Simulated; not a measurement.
**SiAs+ (triplet): the correlation ladder at distance Si1–As2 = 2.859 Å, cc-pVDZ**

Aim: climb from Hartree-Fock through coupled cluster and multireference methods for SiAs+ (triplet) at one geometry and basis, and see what each rung misses.

Method: cc-pVDZ, core rule «outside noble gas», up to 19 orbitals frozen; program: unnamed code, Gaussian basis.

The runs, in order: UHF; CCSD(T) on ROHF; CCSD(T) on UHF; BCCD(T) on ROHF; CISD as a restricted active space (open shells left free, so some higher excitations enter); CCSDT(Q) on ROHF; CCSDT(Q) on UHF; CCSDTQ on ROHF; CCSDTQ on UHF; CASSCF and MRCISD+Q, 4 electrons in 4 orbitals; CASSCF and NEVPT2, 4 electrons in 4 orbitals; CASSCF and MRCISD+Q, 8 electrons in 8 orbitals; CASSCF and NEVPT2, 8 electrons in 8 orbitals; Full CI.

3 further runs of the same task are left out: 2 for a known fault of the program, 1 that didn't finish. Runs told in other sessions of the task aren't counted.

### Step 1. The geometry

The geometry derives from a PBE0/def2-TZVP stationary point (not a proven minimum). One bond is set to the value named and the two fragments are kept rigid. No spin-orbit coupling is included. The filled d shell of As may be among the frozen orbitals whatever the setting's name suggests.

2 atoms, charge 1, spin multiplicity 3.

Atoms are counted from 1 here; the program's logs count them from 0.

No contacts short enough for the rule that draws bonds.

Coordinates:

```xyz
2
AsSi
Si    0.00000    0.00000    0.00000
As    0.00000    0.00000    2.85900
```

In the tables R marks a restricted open-shell determinant and U an unrestricted one; 'pair' is the active space of 4 electrons in 4 orbitals; 'valence' is the active space of 8 electrons in 8 orbitals; energies count from the table's Hartree-Fock row.

### Step 2. UHF

Contents of in.yaml:

```yaml
crystal:
  periodic: [false, false, false]
  atoms:
    - {symbol: Si, position_ang: [0.000000, 0.000000, 0.000000]}
    - {symbol: As, position_ang: [0.000000, 0.000000, 2.859000]}
basis:
  gaussian: {orbitals: cc-pVDZ}
total_charge: 1
magnetization: {spin_polarized: true, initial_magnetization: 2}
hamiltonian: {xc: hf}
output: {orbitals: {seedname: orbitals}}
```

Launch:

```console
dft run in.yaml --threads 1 --pin off --events-out ev --progress --plain --max-ram 4096MiB --backend cpu
```

Standard output:

```text
Functional definition: HF
  name "HF"
  cite "Fock, Z. Phys. 61, 126 (1930) doi:10.1007/BF01340294"
  parent pbe
  exchange = exact_x
  correlation = 0
514 factors; integrals over basis functions are off by at most 9.9e-4 eV
mean field evaluation 1: about -68645.7218 eV, gradient 1.1e1 eV
mean field evaluation 2: about -68645.7242 eV, gradient 1.1e1 eV
mean field evaluation 4: about -68647.4059 eV, gradient 1.8e0 eV
mean field evaluation 8: about -68647.6565 eV, gradient 4.4e-1 eV
mean field evaluation 16: about -68647.7064 eV, gradient 2.7e-5 eV
mean field evaluation 32: about -68647.8138 eV, gradient 1.9e-5 eV
mean field evaluation 64: about -68647.6439 eV, gradient 3.1e0 eV
mean field evaluation 96: about -68646.2346 eV, gradient 2.4e0 eV
mean field evaluation 128: about -68645.5753 eV, gradient 1.7e0 eV
mean field evaluation 160: about -68646.6853 eV, gradient 4.1e0 eV
mean field evaluation 192: about -68647.7064 eV, gradient 8.0e-3 eV
mean field evaluation 224: about -68647.3137 eV, gradient 3.9e0 eV
mean field -68647.81378349 eV, -2522.7606253838 hartree, gradient 5.4e-6 eV, S^2 2.990285; 12 other end points of the search recorded, 0 dependent functions left out
reference -68647.81378349 eV, -2522.7606253838 hartree; 24, 22 occupied and 21, 23 virtual orbitals, 514 factors
Total energy: -68647.81378349 eV, -2522.7606253838 hartree
```

It took 4.8 s on 1 thread of AMD EPYC 7R13, shared host.

From the report: ⟨S²⟩ of the determinant 2.990 (pure triplet: 2.00). The determinant of HF (⟨S²⟩ 2.99) is far from a pure spin state, so its energy mixes those of several spin states; that is harmless only where they are near-degenerate.

### Step 3. CCSD(T) on ROHF

Contents of in.yaml:

```yaml
crystal:
  periodic: [false, false, false]
  atoms:
    - {symbol: Si, position_ang: [0.000000, 0.000000, 0.000000]}
    - {symbol: As, position_ang: [0.000000, 0.000000, 2.859000]}
basis:
  gaussian: {orbitals: cc-pVDZ}
total_charge: 1
magnetization: {spin_polarized: false, initial_magnetization: 2}
correlation: {method: ccsd_t, electrons: outside_noble_gas}
output: {forces: true}
```

Launched as before.

Standard output, cut to the lines that bear on the results:

```text
Functional definition: HF
  name "HF"
  cite "Fock, Z. Phys. 61, 126 (1930) doi:10.1007/BF01340294"
  parent pbe
[...]
514 factors; integrals over basis functions are off by at most 9.9e-4 eV
[...]
mean field -68647.45025336 eV, -2522.7472658981 hartree, gradient 8.8e-7 eV, S^2 2.000000; 14 other end points of the search recorded, 0 dependent functions left out
[...]
determinant -68647.45025336 eV, -2522.7472658981 hartree, with singles and doubles -68651.86063978 eV, -2522.9093446095 hartree
determinant -68646.24554930 eV, -2522.7029938403 hartree, with singles and doubles -68650.36541784 eV, -2522.8543962165 hartree
determinant -68645.74049121 eV, -2522.6844332979 hartree, with singles and doubles -68650.30290978 eV, -2522.8520990877 hartree
determinant -68645.72289310 eV, -2522.6837865793 hartree, with singles and doubles -68651.03135312 eV, -2522.8788688868 hartree
[...]
determinant -68644.12220499 eV, -2522.6249623761 hartree, with singles and doubles -68648.36057518 eV, -2522.7807196079 hartree
unrestricted determinant -68647.81378349 eV, -2522.7606253838 hartree, S^2 2.9903
19 core orbitals not correlated: weight in the atoms' cores, before any rotation towards them, 1.000 or more for the frozen orbitals, at most 0.000 for the correlated occupied ones
reference -68647.45025336 eV, -2522.7472658981 hartree; 5, 3 occupied and 21, 23 virtual orbitals, 514 factors
second order -3.26247780 eV of doubles, -0.07205596 eV of singles
cycle   1  -4.40881804 eV  change    1.6e-3 eV  update   4.1e-3
[...]
cycle  12  -4.41127872 eV  change    8.6e-8 eV  update   5.8e-7
perturbative correction -0.20025085 eV, -0.0073590830 hartree
[...]
Total energy: -68652.06178293 eV, -2522.9167364840 hartree
Atom 0 at     0.000000     0.000000     0.000000 Å, force     0.000000     0.000000     1.977520 eV/Å
Atom 1 at     0.000000     0.000000     2.859000 Å, force     0.000000    -0.000000    -1.977520 eV/Å
Dipole moment:     0.000000    -0.000000    -1.099866 e Å
```

Run time: 16 s. Hardware: 1 thread of AMD EPYC 7R13, shared host.

From the report: correlation -4.6115 eV; T1 0.062; largest double amplitude 0.16.

### Step 4. CCSD(T) on UHF

in.yaml: that of step 3 with these lines changed.

```diff
@@ -8,3 +8,3 @@
 total_charge: 1
-magnetization: {spin_polarized: false, initial_magnetization: 2}
+magnetization: {spin_polarized: true, initial_magnetization: 2}
 correlation: {method: ccsd_t, electrons: outside_noble_gas}
```

The command is unchanged.

Standard output, cut to the lines that bear on the results:

```text
Functional definition: HF
  name "HF"
  cite "Fock, Z. Phys. 61, 126 (1930) doi:10.1007/BF01340294"
  parent pbe
[...]
514 factors; integrals over basis functions are off by at most 9.9e-4 eV
[...]
mean field -68647.81378349 eV, -2522.7606253838 hartree, gradient 6.5e-8 eV, S^2 2.990285; 25 other end points of the search recorded, 0 dependent functions left out
determinant -68647.81378349 eV, -2522.7606253838 hartree, with singles and doubles -68651.37793542 eV, -2522.8916055513 hartree
determinant -68647.70639311 eV, -2522.7566788602 hartree, with singles and doubles -68651.87368268 eV, -2522.9098239273 hartree
determinant -68647.19174527 eV, -2522.7377659009 hartree, with singles and doubles -68650.90647646 eV, -2522.8742797540 hartree
determinant -68647.03248234 eV, -2522.7319130962 hartree, with singles and doubles -68650.50383860 eV, -2522.8594830859 hartree
[...]
determinant -68647.70639311 eV, -2522.7566788602 hartree, with singles and doubles -68651.87686780 eV, -2522.9099409780 hartree
19 core orbitals not correlated: weight in the atoms' cores, before any rotation towards them, 1.000 or more for the frozen orbitals, at most 0.000 for the correlated occupied ones
reference -68647.70639311 eV, -2522.7566788602 hartree; 5, 3 occupied and 21, 23 virtual orbitals, 514 factors
second order -3.01237235 eV of doubles, -0.00000000 eV of singles
cycle   1  -4.17047531 eV  change   -6.3e-7 eV  update   1.6e-6
[...]
cycle   3  -4.17047524 eV  change    3.0e-7 eV  update   5.6e-7
perturbative correction -0.18407036 eV, -0.0067644608 hartree
[...]
Total energy: -68652.06093871 eV, -2522.9167054593 hartree
Atom 0 at     0.000000     0.000000     0.000000 Å, force     0.000000    -0.000000     2.024312 eV/Å
Atom 1 at     0.000000     0.000000     2.859000 Å, force    -0.000000     0.000000    -2.024312 eV/Å
Dipole moment:    -0.000000     0.000000    -1.096968 e Å
```

Wall time 33 s (1 thread of AMD EPYC 7R13, shared host).

From the report: ⟨S²⟩ of the determinant 2.294 (pure triplet: 2.00); correlation -4.3545 eV; T1 0.072; largest double amplitude 0.16.

### Step 5. BCCD(T) on ROHF

Contents of in.yaml:

```yaml
crystal:
  periodic: [false, false, false]
  atoms:
    - {symbol: Si, position_ang: [0.000000, 0.000000, 0.000000]}
    - {symbol: As, position_ang: [0.000000, 0.000000, 2.859000]}
basis:
  gaussian: {orbitals: cc-pVDZ}
total_charge: 1
magnetization: {spin_polarized: false, initial_magnetization: 2}
correlation: {method: bccd_t, electrons: outside_noble_gas}
```

The command is unchanged.

Standard output, cut to the lines that bear on the results:

```text
Functional definition: HF
  name "HF"
  cite "Fock, Z. Phys. 61, 126 (1930) doi:10.1007/BF01340294"
  parent pbe
[...]
514 factors; integrals over basis functions are off by at most 9.9e-4 eV
[...]
mean field -68647.45025336 eV, -2522.7472658981 hartree, gradient 8.8e-7 eV, S^2 2.000000; 14 other end points of the search recorded, 0 dependent functions left out
[...]
determinant -68647.45025336 eV, -2522.7472658981 hartree, with singles and doubles -68651.86063978 eV, -2522.9093446095 hartree
determinant -68646.24554930 eV, -2522.7029938403 hartree, with singles and doubles -68650.36541784 eV, -2522.8543962165 hartree
determinant -68645.74049121 eV, -2522.6844332979 hartree, with singles and doubles -68650.30290978 eV, -2522.8520990877 hartree
determinant -68645.72289310 eV, -2522.6837865793 hartree, with singles and doubles -68651.03135312 eV, -2522.8788688868 hartree
[...]
determinant -68644.40119614 eV, -2522.6352151120 hartree, with singles and doubles -68648.84437060 eV, -2522.7984987616 hartree
determinant -68644.22730994 eV, -2522.6288249118 hartree, with singles and doubles -68648.47110889 eV, -2522.7847816466 hartree
determinant -68644.12220499 eV, -2522.6249623761 hartree, with singles and doubles -68648.36057518 eV, -2522.7807196079 hartree
unrestricted determinant -68647.81378349 eV, -2522.7606253838 hartree, S^2 2.9903
19 core orbitals not correlated: weight in the atoms' cores, before any rotation towards them, 1.000 or more for the frozen orbitals, at most 0.000 for the correlated occupied ones
reference -68647.45025336 eV, -2522.7472658981 hartree; 5, 3 occupied and 21, 23 virtual orbitals, 514 factors
second order -3.26247780 eV of doubles, -0.07205596 eV of singles
cycle   1  -4.39052813 eV  change    2.0e-2 eV  update   2.8e-2
[...]
cycle  12  -4.37292493 eV  change    4.9e-6 eV  update   6.9e-6
perturbative correction -0.23298475 eV, -0.0085620317 hartree
Total energy: -68652.05616304 eV, -2522.9165299568 hartree
```

Wall time 14 s (1 thread of AMD EPYC 7R13, shared host).

From the report: correlation -4.6059 eV; largest double amplitude 0.15.

### Step 6. CISD as a restricted active space (open shells left free, so some higher excitations enter)

in.yaml: that of step 5 with these lines changed.

```diff
@@ -9,2 +9,2 @@
 magnetization: {spin_polarized: false, initial_magnetization: 2}
-correlation: {method: bccd_t, electrons: outside_noble_gas}
+correlation: {active_space: {ras: {orbitals: [3, 2, 21], electrons: 8, max_holes: 2, max_particles: 2}, fixed_orbitals: true}}
```

The command is unchanged.

Standard output:

```text
Functional definition: HF
  name "HF"
  cite "Fock, Z. Phys. 61, 126 (1930) doi:10.1007/BF01340294"
  parent pbe
  exchange = exact_x
  correlation = 0
514 factors; integrals over basis functions are off by at most 9.9e-4 eV
mean field evaluation 1: about -68645.8467 eV, gradient 1.4e1 eV
mean field evaluation 2: about -68645.8484 eV, gradient 1.4e1 eV
mean field evaluation 4: about -68646.9782 eV, gradient 4.5e0 eV
mean field evaluation 8: about -68647.4502 eV, gradient 2.1e-1 eV
mean field evaluation 16: about -68646.2469 eV, gradient 5.7e-2 eV
mean field evaluation 32: about -68645.7098 eV, gradient 7.5e-1 eV
mean field evaluation 64: about -68645.2677 eV, gradient 6.6e0 eV
mean field evaluation 96: about -68647.4503 eV, gradient 8.8e-7 eV
mean field -68647.45025336 eV, -2522.7472658981 hartree, gradient 8.8e-7 eV, S^2 2.000000; 9 other end points of the search recorded, 0 dependent functions left out
reference -68647.45025336 eV, -2522.7472658981 hartree; 24, 22 occupied and 21, 23 virtual orbitals, 514 factors
state -68651.52262974 eV, -2522.8969229695 hartree
Total energy: -68651.52262974 eV, -2522.8969229695 hartree
```

It took 3.8 s on 1 thread of AMD EPYC 7R13, shared host.

From the report: 9,528 determinants.

### Step 7. CCSDT(Q) on ROHF

in.yaml: that of step 6 with these lines changed.

```diff
@@ -9,2 +9,2 @@
 magnetization: {spin_polarized: false, initial_magnetization: 2}
-correlation: {active_space: {ras: {orbitals: [3, 2, 21], electrons: 8, max_holes: 2, max_particles: 2}, fixed_orbitals: true}}
+correlation: {method: ccsdt_q, electrons: outside_noble_gas}
```

Launched as before.

Standard output, cut to the lines that bear on the results:

```text
Functional definition: HF
  name "HF"
  cite "Fock, Z. Phys. 61, 126 (1930) doi:10.1007/BF01340294"
  parent pbe
[...]
851 factors; integrals over basis functions are off by at most 2.6e-7 eV
[...]
mean field -68647.45027390 eV, -2522.7472666528 hartree, gradient 2.2e-6 eV, S^2 2.000000; 14 other end points of the search recorded, 0 dependent functions left out
[...]
determinant -68647.45027390 eV, -2522.7472666528 hartree, with singles and doubles -68651.86066804 eV, -2522.9093456482 hartree
determinant -68646.24557109 eV, -2522.7029946410 hartree, with singles and doubles -68650.36545309 eV, -2522.8543975121 hartree
determinant -68645.74052716 eV, -2522.6844346189 hartree, with singles and doubles -68650.30293382 eV, -2522.8520999714 hartree
determinant -68645.72292012 eV, -2522.6837875722 hartree, with singles and doubles -68651.03135732 eV, -2522.8788690413 hartree
[...]
determinant -68644.40122290 eV, -2522.6352160954 hartree, with singles and doubles -68648.84440743 eV, -2522.7985001150 hartree
determinant -68644.22733640 eV, -2522.6288258843 hartree, with singles and doubles -68648.47037548 eV, -2522.7847546944 hartree
determinant -68644.12224508 eV, -2522.6249638495 hartree, with singles and doubles -68648.36063182 eV, -2522.7807216891 hartree
unrestricted determinant -68647.81380265 eV, -2522.7606260881 hartree, S^2 2.9903
19 core orbitals not correlated: weight in the atoms' cores, before any rotation towards them, 1.000 or more for the frozen orbitals, at most 0.000 for the correlated occupied ones
reference -68647.45027390 eV, -2522.7472666528 hartree; 5, 3 occupied and 21, 23 virtual orbitals, 851 factors
second order -3.26250354 eV of doubles, -0.07205529 eV of singles
cycle   1  -3.99208224 eV  change   -6.6e-1 eV  update   1.1e-1
[...]
cycle  23  -4.68340440 eV  change    3.3e-7 eV  update   5.3e-7
perturbative correction -0.01927916 eV, -0.0007084961 hartree
Total energy: -68652.15295746 eV, -2522.9200870859 hartree
```

It took 28 s on 1 thread of AMD EPYC 7R13, shared host.

From the report: correlation -4.7027 eV; T1 0.075; largest double amplitude 0.18.

### Step 8. CCSDT(Q) on UHF

in.yaml: that of step 7 with these lines changed.

```diff
@@ -8,3 +8,3 @@
 total_charge: 1
-magnetization: {spin_polarized: false, initial_magnetization: 2}
+magnetization: {spin_polarized: true, initial_magnetization: 2}
 correlation: {method: ccsdt_q, electrons: outside_noble_gas}
```

Same command.

Standard output, cut to the lines that bear on the results:

```text
Functional definition: HF
  name "HF"
  cite "Fock, Z. Phys. 61, 126 (1930) doi:10.1007/BF01340294"
  parent pbe
[...]
851 factors; integrals over basis functions are off by at most 2.6e-7 eV
[...]
mean field -68647.81380265 eV, -2522.7606260881 hartree, gradient 1.2e-8 eV, S^2 2.990285; 27 other end points of the search recorded, 0 dependent functions left out
determinant -68647.81380265 eV, -2522.7606260881 hartree, with singles and doubles -68651.37796017 eV, -2522.8916064609 hartree
determinant -68647.70641235 eV, -2522.7566795673 hartree, with singles and doubles -68651.87371127 eV, -2522.9098249778 hartree
determinant -68647.19177809 eV, -2522.7377671068 hartree, with singles and doubles -68650.90651131 eV, -2522.8742810350 hartree
determinant -68647.03252192 eV, -2522.7319145509 hartree, with singles and doubles -68650.50388277 eV, -2522.8594847090 hartree
[...]
determinant -68644.41733833 eV, -2522.6358083265 hartree, with singles and doubles -68648.48057364 eV, -2522.7851294700 hartree
determinant -68647.81380265 eV, -2522.7606260881 hartree, with singles and doubles -68651.38589901 eV, -2522.8918982079 hartree
determinant -68647.70641235 eV, -2522.7566795673 hartree, with singles and doubles -68651.87689537 eV, -2522.9099419912 hartree
[...]
19 core orbitals not correlated: weight in the atoms' cores, before any rotation towards them, 1.000 or more for the frozen orbitals, at most 0.000 for the correlated occupied ones
reference -68647.70641235 eV, -2522.7566795673 hartree; 5, 3 occupied and 21, 23 virtual orbitals, 851 factors
second order -3.01238596 eV of doubles, -0.00000000 eV of singles
cycle   1  -3.66338793 eV  change   -6.5e-1 eV  update   1.0e-1
[...]
cycle  24  -4.43392750 eV  change   -5.1e-7 eV  update   5.9e-7
perturbative correction -0.02447793 eV, -0.0008995472 hartree
Total energy: -68652.16481778 eV, -2522.9205229447 hartree
```

It took 50 s on 1 thread of AMD EPYC 7R13, shared host.

From the report: ⟨S²⟩ of the determinant 2.294 (pure triplet: 2.00); correlation -4.4584 eV; T1 0.089; largest double amplitude 0.18.

### Step 9. CCSDTQ on ROHF

in.yaml: that of step 8 with these lines changed.

```diff
@@ -8,3 +8,3 @@
 total_charge: 1
-magnetization: {spin_polarized: true, initial_magnetization: 2}
-correlation: {method: ccsdt_q, electrons: outside_noble_gas}
+magnetization: {spin_polarized: false, initial_magnetization: 2}
+correlation: {method: ccsdtq, electrons: outside_noble_gas}
```

Launch:

```console
dft run in.yaml --threads 2 --pin off --events-out ev --progress --plain --max-ram 24576MiB --backend cuda --devices 0, --max-vram 18GiB
```

Standard output, cut to the lines that bear on the results:

```text
Functional definition: HF
  name "HF"
  cite "Fock, Z. Phys. 61, 126 (1930) doi:10.1007/BF01340294"
  parent pbe
[...]
851 factors; integrals over basis functions are off by at most 2.6e-7 eV
[...]
mean field -68647.45027390 eV, -2522.7472666528 hartree, gradient 2.2e-6 eV, S^2 2.000000; 14 other end points of the search recorded, 0 dependent functions left out
[...]
determinant -68647.45027390 eV, -2522.7472666528 hartree, with singles and doubles -68651.86066648 eV, -2522.9093455907 hartree
determinant -68646.24557109 eV, -2522.7029946410 hartree, with singles and doubles -68650.36545145 eV, -2522.8543974519 hartree
determinant -68645.74052716 eV, -2522.6844346189 hartree, with singles and doubles -68650.30293084 eV, -2522.8520998619 hartree
determinant -68645.72292012 eV, -2522.6837875722 hartree, with singles and doubles -68651.03135448 eV, -2522.8788689368 hartree
[...]
determinant -68644.40122290 eV, -2522.6352160954 hartree, with singles and doubles -68648.84439945 eV, -2522.7984998218 hartree
determinant -68644.22733639 eV, -2522.6288258837 hartree, with singles and doubles -68648.47087362 eV, -2522.7847730007 hartree
determinant -68644.12224507 eV, -2522.6249638493 hartree, with singles and doubles -68648.36062791 eV, -2522.7807215457 hartree
unrestricted determinant -68647.81380265 eV, -2522.7606260881 hartree, S^2 2.9903
19 core orbitals not correlated: weight in the atoms' cores, before any rotation towards them, 1.000 or more for the frozen orbitals, at most 0.000 for the correlated occupied ones
reference -68647.45027390 eV, -2522.7472666528 hartree; 5, 3 occupied and 21, 23 virtual orbitals, 851 factors
second order -3.26250354 eV of doubles, -0.07205529 eV of singles
cycle   1  -3.99208389 eV  change   -6.6e-1 eV  update   1.1e-1
[...]
cycle  28  -4.69915996 eV  change    9.5e-9 eV  update   2.0e-7
Total energy: -68652.14943386 eV, -2522.9199575960 hartree
```

It took 61 s on 1 × H100 (card shared with other runs) with 2 threads of AMD EPYC 7R13, shared host; peak host memory 0.84 GiB.

From the report: correlation -4.6992 eV; T1 0.074; largest double amplitude 0.18.

(Continued in part 2 of 2.)
